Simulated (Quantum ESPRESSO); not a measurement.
Crystal: ZrB.

```xyz
2
Lattice="0.0000 2.3250 2.3250 2.3250 0.0000 2.3250 2.3250 2.3250 0.0000" Properties=species:S:1:pos:R:3 pbc="T T T"
Zr    0.0000    0.0000    0.0000
B     2.3250    2.3250    2.3250
```

Base run:

| Quantity | Value |
| --- | --- |
| Program | Quantum ESPRESSO 7.5 |
| Functional | PBEsol |
| Potentials or basis | GBRV 1.5 PBEsol |
| Cutoff | 612 eV |
| Density cutoff | 4898 eV |
| k mesh | 10 × 10 × 10 |
| Occupations | fermi-dirac, width 0.05 eV |
| Spin | no spin polarisation |
| Hubbard terms | Zr d U = 1 eV |

Its results: band gap on the k mesh none (metal or under the smearing width); pressure 30.6 GPa.

Problem. The run is repeated on the same cell with these changes: hubbard terms from Zr d U = 1 eV to Zr d U = 2 eV. What comes out?

Solution. Band gap on the k mesh none (metal or under the smearing width); pressure 32.4 GPa.

Caveats: the pressure on the cell as given is tens of GPa; U without spin polarisation on a metal has little footing; the U is typed as a test and isn't derived for this compound.

Run times: of two timed runs behind this (PBEsol+U single point; inputs of 2 atoms), the shorter took 8 s of wall time and the longer 13 s, on 2 MPI ranks of Intel Xeon Platinum 8375C (Ice Lake). Launch command: `OMP_NUM_THREADS=1 mpirun -n 2 pw.x -nk 2 -in pw.in > pw.out`. The hosts were shared, so the times are rough.
